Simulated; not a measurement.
InPt: equation of state with LDA

Crystal: InPt.

```xyz
2
Lattice="1.5824 0.9136 4.3286 -1.5824 0.9136 4.3286 0.0000 -1.8272 4.3286" Properties=species:S:1:pos:R:3 pbc="T T T"
Pt    0.0000    0.0000    0.0000
In    0.0000    0.0000    6.4930
```

The cell comes from a database or a generator and needn't be the stable form of this composition.

```json
{
  "Program": "unnamed code",
  "Task": "equation of state",
  "Functional": "LDA",
  "Potentials or basis": "all-electron LAPW, scalar-relativistic",
  "Basis error allowed": "0.001 eV/atom",
  "k mesh": "10 × 10 × 10",
  "Occupations": "fermi-dirac, width 0.05 eV",
  "Spin": "no spin polarisation"
}
```

```
Equilibrium volume                        : 17.40 Å³/atom (rough: see the caveat)
Bulk modulus at fixed shape and positions : 169 GPa (rough)
```

Energy against volume, from the lowest point:
| volume (Å³/atom) | energy (meV/atom) |
| --- | --- |
| 17.648 | 0.00 |
| 18.023 | 9.08 |
| 18.399 | 24.94 |
| 18.774 | 46.69 |
| 19.150 | 73.55 |
| 19.525 | 104.83 |
| 19.901 | 139.92 |


Caveat: the minimum lies near or beyond the end of the volumes run; the cell was scaled at fixed shape and fractional positions, which overstates the stiffness of a crystal with free parameters, most of all of layers and chains. Spin-orbit coupling is left out, which matters for the levels of Pt.

A run of the LDA equation of state behind this (2 atoms in its input) needed 6.9 min of wall time on one thread of Intel Xeon Platinum 8259CL (Skylake/Cascade Lake). The host was shared, and the program was a development build.
